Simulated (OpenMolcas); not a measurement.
# Pt⁴⁺ among point charges: CASSCF and CASPT2 levels and susceptibility

How does a field of 4 point charges split the states of Pt⁴⁺, and what χT follows?

Method: state-averaged CASSCF and CASPT2, spin-orbit coupling by RASSI with atomic mean-field integrals. Code: OpenMolcas 26.06.

### 1 The system

```
Species                           : Pt⁴⁺ (platinum, Z = 78, 74 electrons)
Basis                             : ANO-RCC-VDZP [7s6p4d2f], 59 functions
Scalar Hamiltonian                : DKH2, point nucleus
Inactive shells                   : 1s 2s 2p 3s 3p 3d 4s 4p 4d 4f 5s 5p
Active space                      : 6 electrons in 5 orbitals (5d)
Some configurations of this space : 5d6
Orbitals                          : optimised for each spin and parity, averaged over all roots
```

Outer shells as boxes (Hund's rule):

5d6
```
5d [↑↓][↑ ][↑ ][↑ ][↑ ]
```

The ion sits among 4 point charges of -2 e arranged as a tetrahedron (Td), 1.71 Å from the ion.

Each step is its own input file, run in one work folder so that later steps find the files of earlier ones. Labels, J, g values, rates, χT and fits are worked out afterwards by a script from the matrices that RASSI stores.

### 2 One- and two-electron integrals

Contents of a.inp:

```
&GATEWAY
Coord
1

Pt 0.0 0.0 0.0
Basis=ANO-RCC-VDZP
Group=NoSym
NoMove
AngMom=0.0 0.0 0.0
AMFI
XField
4 Angstrom 0
0.987269 0.987269 0.987269 -2.000000
0.987269 -0.987269 -0.987269 -2.000000
-0.987269 0.987269 -0.987269 -2.000000
-0.987269 -0.987269 0.987269 -2.000000
&SEWARD
```

On the command line:

```bash
> OMP_NUM_THREADS=1 MOLCAS_MEM=1689 MOLCAS_PROJECT=a pymolcas a.inp > a.log
```

What it wrote:

```text
Basis set label: PT.ANO-RCC...7S6P4D2F.

      Electronic valence basis set:
      ------------------
      Associated Effective Charge  78.000000 au
      Associated Actual Charge     78.000000 au
      Nuclear Model: Point charge

      Shell  nPrim  nBasis  Cartesian Spherical Contaminant
         s      24       7        X
         p      21       6        X
         d      15       4                 X
         f      11       2                 X
                  Relativistic Douglas-Kroll-Hess integrals:
                    - DKH order of Hamiltonian: 2
                    - DKH order of Properties : 0
                  Atomic mean-field integrals
```

### 3 Reference wave functions, quintets, 5 roots

Contents of a.inp:

```
&RASSCF
FileOrb=start.orb
Symmetry=1
Spin=5
nActEl=6 0 0
Inactive=34
Ras2=5
CIRoot=5 5 1
SDav=5
CIMx=300
Iter=120 100
PrWF=0.3
OrbListing=Nothing
MaxOrb=0
>>> COPY $Project.JobIph JOB001
```

start.orb holds the contracted functions of the basis, ordered by shell, or the orbitals of the step before.

What it wrote (excerpt; [...] marks lines left out):

```text
[...]
      Number of active orbitals                  5
[...]
      Spin quantum number                      2.0
[...]
      Active orbitals                            5
[...]
      Number of CSFs                             5
      Number of root(s) required                 5
[...]
      Convergence after  9 iterations
[...]
      Natural orbitals and occupation numbers for root  1
      sym 1:   1.000000   1.000000   1.000000   1.000000   2.000000
      Natural orbitals and occupation numbers for root  2
      sym 1:   1.000000   1.000000   2.000000   1.000000   1.000000
      Natural orbitals and occupation numbers for root  3
      sym 1:   2.000000   1.000000   1.000000   1.000000   1.000000
::    RASSCF root number  1 Total energy: -18402.34072826
::    RASSCF root number  2 Total energy: -18402.34072826
::    RASSCF root number  3 Total energy: -18402.31247900
::    RASSCF root number  4 Total energy: -18402.31247900
::    RASSCF root number  5 Total energy: -18402.31247900
```

### 4 CASSCF: triplets, 45 roots

Contents of a.inp:

```
&RASSCF
FileOrb=start.orb
Symmetry=1
Spin=3
nActEl=6 0 0
Inactive=34
Ras2=5
CIRoot=45 45 1
SDav=45
CIMx=300
Iter=120 100
PrWF=0.3
OrbListing=Nothing
MaxOrb=0
>>> COPY $Project.JobIph JOB002
```

What it wrote (excerpt; [...] marks lines left out):

```text
[...]
      Number of active orbitals                  5
[...]
      Spin quantum number                      1.0
[...]
      Active orbitals                            5
[...]
      Number of CSFs                            45
      Number of root(s) required                45
[...]
      Convergence after  7 iterations
[...]
      Natural orbitals and occupation numbers for root  1
      sym 1:   0.990963   1.013493   1.942004   0.161705   1.891834
      Natural orbitals and occupation numbers for root  2
      sym 1:   0.177011   0.996683   1.953479   1.005216   1.867611
      Natural orbitals and occupation numbers for root  3
      sym 1:   0.984298   0.164547   1.882390   1.020080   1.948685
::    RASSCF root number  1 Total energy: -18402.27045080
::    RASSCF root number  2 Total energy: -18402.27045080
::    RASSCF root number  3 Total energy: -18402.27045080
[...]
::    RASSCF root number 27 Total energy: -18402.20092667
::    RASSCF root number 28 Total energy: -18402.19728581
::    RASSCF root number 29 Total energy: -18402.19728581
::    RASSCF root number 30 Total energy: -18402.19728581
```

### 5 Reference wave functions, singlets, 50 roots

Contents of a.inp:

```
&RASSCF
FileOrb=start.orb
Symmetry=1
Spin=1
nActEl=6 0 0
Inactive=34
Ras2=5
CIRoot=50 50 1
SDav=50
CIMx=300
Iter=120 100
PrWF=0.3
OrbListing=Nothing
MaxOrb=0
>>> COPY $Project.JobIph JOB003
```

On the command line:

```bash
> OMP_NUM_THREADS=1 MOLCAS_MEM=1689 MOLCAS_PROJECT=a pymolcas a.inp > a.log
```

What it wrote (excerpt; [...] marks lines left out):

```text
[...]
      Number of active orbitals                  5
[...]
      Spin quantum number                      0.0
[...]
      Active orbitals                            5
[...]
      Number of CSFs                            50
      Number of root(s) required                50
[...]
      Convergence after  7 iterations
[...]
      Natural orbitals and occupation numbers for root  1
      sym 1:   0.374617   0.931579   1.815818   1.061974   1.816011
      Natural orbitals and occupation numbers for root  2
      sym 1:   1.815818   0.647201   1.816011   1.204163   0.516806
      Natural orbitals and occupation numbers for root  3
      sym 1:   0.205788   1.181397   1.879875   0.812171   1.920769
::    RASSCF root number  1 Total energy: -18402.22464641
::    RASSCF root number  2 Total energy: -18402.22464641
::    RASSCF root number  3 Total energy: -18402.22459532
[...]
::    RASSCF root number 27 Total energy: -18402.14644047
::    RASSCF root number 28 Total energy: -18402.13883590
::    RASSCF root number 29 Total energy: -18402.13461465
::    RASSCF root number 30 Total energy: -18402.13461465
```

### 6 RASSI: spin-orbit coupling between the states

Contents of a.inp:

```
&RASSI
NrOfJobIphs=3 5 45 50
1 2 3 4 5
1 2 3 4 5 6 7 8 9 10 11 12 13 14 15 16 17 18 19 20 21 22 23 24 25 26 27
28 29 30 31 32 33 34 35 36 37 38 39 40 41 42 43 44 45
1 2 3 4 5 6 7 8 9 10 11 12 13 14 15 16 17 18 19 20 21 22 23 24 25 26 27
28 29 30 31 32 33 34 35 36 37 38 39 40 41 42 43 44 45 46 47 48 49 50
IphNames
JOB001
JOB002
JOB003
EJob
SpinOrbit
DIPRint=1.0
SOCoupling=1000.0
Subsets=2
Property=9
'ANGMOM' 1 'ANGMOM' 2 'ANGMOM' 3 'MLTPL  1' 1 'MLTPL  1' 2 'MLTPL  1' 3
'AMFI' 1 'AMFI' 2 'AMFI' 3
SOProperty=3
'ANGMOM' 1 'ANGMOM' 2 'ANGMOM' 3
```

What it wrote:

```text
SPIN-FREE ENERGIES:
  (Shifted by EMIN (a.u.) =     -18402.3407282584)

 SF State       Relative EMIN(au)   Rel lowest level(eV)    D:o, cm**(-1)      L_eff

     1             0.0000000000        0.0000000000              0.0000         2.0
     2             0.0000000000        0.0000000000              0.0000         2.0
     3             0.0282492588        0.7687014932           6199.9957         2.0
     4             0.0282492588        0.7687014932           6199.9957         2.0
     5             0.0282492588        0.7687014932           6199.9957         2.0
     6             0.0702774592        1.9123470878          15424.1195         4.2
     7             0.0702774592        1.9123470878          15424.1195         4.2
     8             0.0702774592        1.9123470878          15424.1195         4.2
     9             0.0886971443        2.4135722529          19466.7731         4.9
    10             0.0886971443        2.4135722529          19466.7731         4.9
    11             0.0938854103        2.5547521624          20605.4658         3.6
    12             0.0938854103        2.5547521624          20605.4658         3.6
    13             0.0938854103        2.5547521624          20605.4658         3.6
    14             0.0957558847        2.6056503630          21015.9875         4.1
    15             0.0957558847        2.6056503630          21015.9875         4.1
    16             0.0957558847        2.6056503630          21015.9875         4.1
    17             0.1053094981        2.8656174272          23112.7633         2.9
    18             0.1085827618        2.9546874716          23831.1616         3.9
    51             0.1160818440        3.1587478935          25477.0199         5.5
    52             0.1160818440        3.1587478935          25477.0199         5.5
    53             0.1161329359        3.1601381750          25488.2333         5.0
    54             0.1161329359        3.1601381750          25488.2333         5.0
    55             0.1161329359        3.1601381750          25488.2333         5.0
    19             0.1164947810        3.1699844824          25567.6491         4.6
    20             0.1164947810        3.1699844824          25567.6491         4.6
    21             0.1164947810        3.1699844824          25567.6491         4.6
    22             0.1177434796        3.2039633014          25841.7068         3.8
    23             0.1177434796        3.2039633014          25841.7068         3.8
    24             0.1201484142        3.2694049059          26369.5289         4.1
    25             0.1201484142        3.2694049059          26369.5289         4.1
    26             0.1201484142        3.2694049059          26369.5289         4.1
    29             0.1254102760        3.4125874606          27524.3741         3.4
    27             0.1254102760        3.4125874606          27524.3741         3.4
    28             0.1254102760        3.4125874606          27524.3741         3.4
    56             0.1337568551        3.6397094474          29356.2365         5.9
    57             0.1338779374        3.6430042636          29382.8110         5.1
    58             0.1338779374        3.6430042636          29382.8110         5.1
    59             0.1338779374        3.6430042636          29382.8110         5.1
    60             0.1346523928        3.6640782683          29552.7843         4.5
    32             0.1398015850        3.8041949284          30682.9013         3.8
Eigenvalues of complex Hamiltonian:
   -----------------------------------
  (Shifted by EMIN (a.u.) =     -18402.3407282584)

 SO State       Relative EMIN(au)   Rel lowest level(eV)    D:o, cm**(-1)     J-value

     1            -0.0378315629        0.0000000000              0.0000         3.1
     2            -0.0362049060        0.0442635884            357.0099         3.1
     3            -0.0362049060        0.0442635885            357.0099         3.0
     4            -0.0361800810        0.0449391113            362.4584         3.6
     5            -0.0361800810        0.0449391114            362.4584         3.4
     6            -0.0361800810        0.0449391113            362.4584         2.1
     7            -0.0318140260        0.1637455193           1320.6967         2.9
     8            -0.0318140260        0.1637455193           1320.6967         3.2
     9            -0.0318140260        0.1637455192           1320.6967         3.0
    10            -0.0099508373        0.7586731926           6119.1120         2.4
    11            -0.0024118037        0.9638207459           7773.7386         2.2
    12            -0.0024118038        0.9638207458           7773.7386         2.1
    13            -0.0024118038        0.9638207458           7773.7386         2.2
    14             0.0003468500        1.0388875386           8379.1931         1.9
    15             0.0003468500        1.0388875384           8379.1931         1.8
    16             0.0118731539        1.3525342455          10908.9244         2.1
    17             0.0118731539        1.3525342455          10908.9244         2.1
    18             0.0118731539        1.3525342455          10908.9244         1.9
    19             0.0122588593        1.3630298234          10993.5769         2.6
    20             0.0122588593        1.3630298233          10993.5769         2.3
    21             0.0122588593        1.3630298234          10993.5769         2.0
    22             0.0255545585        1.7248242302          13911.6456         1.0
    23             0.0255545585        1.7248242302          13911.6456         1.3
    24             0.0255545585        1.7248242301          13911.6456         1.1
    25             0.0257599368        1.7304128602          13956.7210         0.6
    26             0.0356581584        1.9997571892          16129.1295         3.4
    27             0.0356581584        1.9997571892          16129.1295         3.0
    28             0.0356581584        1.9997571891          16129.1295         3.0
    29             0.0455297299        2.2683763352          18295.6890         3.0
    30             0.0455297299        2.2683763352          18295.6890         3.4
    31             0.0498186266        2.3850831596          19236.9930         4.1
    32             0.0498186266        2.3850831597          19236.9930         3.9
    33             0.0498186266        2.3850831596          19236.9930         3.2
    34             0.0505599758        2.4052563003          19399.7004         4.0
    35             0.0639808146        2.7704559286          22345.2340         3.2
    36             0.0639808146        2.7704559286          22345.2340         3.3
    37             0.0662551979        2.8323450507          22844.4035         4.3
    38             0.0662551979        2.8323450509          22844.4035         3.7
    39             0.0662551979        2.8323450507          22844.4035         3.9
    40             0.0685316164        2.8942895520          23344.0195         4.4
    41             0.0685316164        2.8942895520          23344.0195         3.7
Weights of the five most important spin-orbit-free states for each spin-orbit state.

 SO State  Total energy (au)           Spin-free states, spin, and weights
 -------------------------------------------------------------------------------------------------------
    1        -0.037832       2 2.0  0.3310    1 2.0  0.3310    4 2.0  0.0564    3 2.0  0.0564    5 2.0  0.0564
    2        -0.036205       1 2.0  0.2990    2 2.0  0.2990    4 2.0  0.1232    3 2.0  0.0534    6 1.0  0.0255
    3        -0.036205       1 2.0  0.2990    2 2.0  0.2990    5 2.0  0.1124    3 2.0  0.0750   15 1.0  0.0259
    4        -0.036180       2 2.0  0.5268    4 2.0  0.1995    1 2.0  0.0918    7 1.0  0.0238    8 1.0  0.0166
    5        -0.036180       1 2.0  0.5421    5 2.0  0.1744    2 2.0  0.0765    3 2.0  0.0290    7 1.0  0.0247
    6        -0.036180       2 2.0  0.3246    1 2.0  0.2940    3 2.0  0.1725    5 2.0  0.0312    8 1.0  0.0245
    7        -0.031814       2 2.0  0.4100    4 2.0  0.1145    3 2.0  0.1054    5 2.0  0.0917    1 2.0  0.0443
    8        -0.031814       1 2.0  0.2790    2 2.0  0.1753    5 2.0  0.1074    4 2.0  0.1064    3 2.0  0.0977
    9        -0.031814       1 2.0  0.3581    5 2.0  0.1124    3 2.0  0.1084    2 2.0  0.0962    4 2.0  0.0907
   10        -0.009951       2 2.0  0.4671    1 2.0  0.4671   38 1.0  0.0073   39 1.0  0.0073   40 1.0  0.0073
   11        -0.002412       1 2.0  0.2705    5 2.0  0.1604    3 2.0  0.1558    4 2.0  0.0963   17 1.0  0.0668
   12        -0.002412       1 2.0  0.2061    5 2.0  0.1595    4 2.0  0.1545    2 2.0  0.1177    3 2.0  0.0984
```

Time for these steps: 22 s (1 thread of Arm Neoverse V2, shared host).

States without spin-orbit coupling:

```tsv
state	degeneracy	E (cm-1)	free-ion L (%)
5E	2	0	D (100)
5T2	3	6200	D (100)
3T1	3	15424	H (58)
3E	2	19467	H (94)
3T1	3	20605	H (41)
3T2	3	21016	H (51)
3A2	1	23113	F (100)
3A1	1	23831	G (100)
1E	2	25477	I (82)
1T2	3	25488	I (53)
3T1	3	25568	H (74)
3E	2	25842	G (81)
3T2	3	26370	H (44)
3T1	3	27524	G (57)
1A2	1	29356	I (99)
1T2	3	29383	I (54)
1A1	1	29553	G (43)
3T2	3	30683	G (77)
1T1	3	30758	I (52)
3T1	3	31482	F (40)
3E	2	32582	D (85)
3T2	3	34033	D (92)
1E	2	34456	G (78)
1T2	3	34613	I (87)
```

With spin-orbit coupling:

| E (cm-1) | Degeneracy | Label | 2S+1 |
| --- | --- | --- | --- |
| 0.0 | 1 | A1 | 5 |
| 357.0 | 2 | E | 5 |
| 362.5 | 3 | T1 | 5 |
| 1321 | 3 | T2 | 5 |
| 6119 | 1 | A2 | 5 |
| 7774 | 3 | T2 | 5 |
| 8379 | 2 | E | 5 |
| 10909 | 3 | T2 | 5 |
| 10994 | 3 | T1 | 5 |
| 13912 | 3 | T1 | 5 |
| 13957 | 1 | A1 | 5 |
| 16129 | 3 | T2 | 3 |
| 18296 | 2 | E | 3 |
| 19237 | 3 | T1 | 3 |
| 19400 | 1 | A1 | 3 |
| 22345 | 2 | E | 3 |
| 22844 | 3 | T2 | 3 |
| 23344 | 3 | T1 | 3 |
| 23738 | 3 | T2 | 3 |
| 24151 | 2 | E | 3 |
| 24184 | 3 | T1 | 3 |
| 24354 | 1 | A2 | 3 |
| 24982 | 1 | A1 | 3 |
| 25103 | 3 | T2 | 3 |

The table of states holds 24 of 43 computed; the rest, higher up, is left out.

Powder χT (cm³ K/mol): 0.04 at 2 K, 0.10 at 5 K, 0.19 at 10 K, 0.39 at 20 K, 0.97 at 50 K, 1.94 at 100 K, 2.81 at 150 K, 3.40 at 200 K, 3.76 at 250 K, 3.98 at 300 K.

A ligand-field fit to the states below 45000 cm-1 gives 10Dq = -5979 cm-1, B = 903 cm-1 and C = 3777 cm-1 (C/B = 4.18), with a deviation of 148 cm-1.

Orbitals of the lowest block (energies include the constant potential of the surroundings):

```tsv
shell	space	energy (hartree)	mean occupation	⟨r²⟩ (bohr²)
1s	inactive	-2889.6651	2.000	0.000375
2s	inactive	-513.0725	2.000	0.00612
2p	inactive	-446.8383	6.000	0.00512
3s	inactive	-122.5710	2.000	0.0398
3p	inactive	-102.8228	6.000	0.0407
3d	inactive	-80.3156	10.000	0.0340
4s	inactive	-27.2180	2.000	0.195
4p	inactive	-20.5903	6.000	0.220
4d	inactive	-12.1621	10.000	0.253
4f	inactive	-2.8029	14.000	0.317
5s	inactive	-3.8230	2.000	1.04
5p	inactive	-1.9436	6.000	1.34
5d	RAS2		6.000	2.50
```

(Part 1 of 2 ends here.)
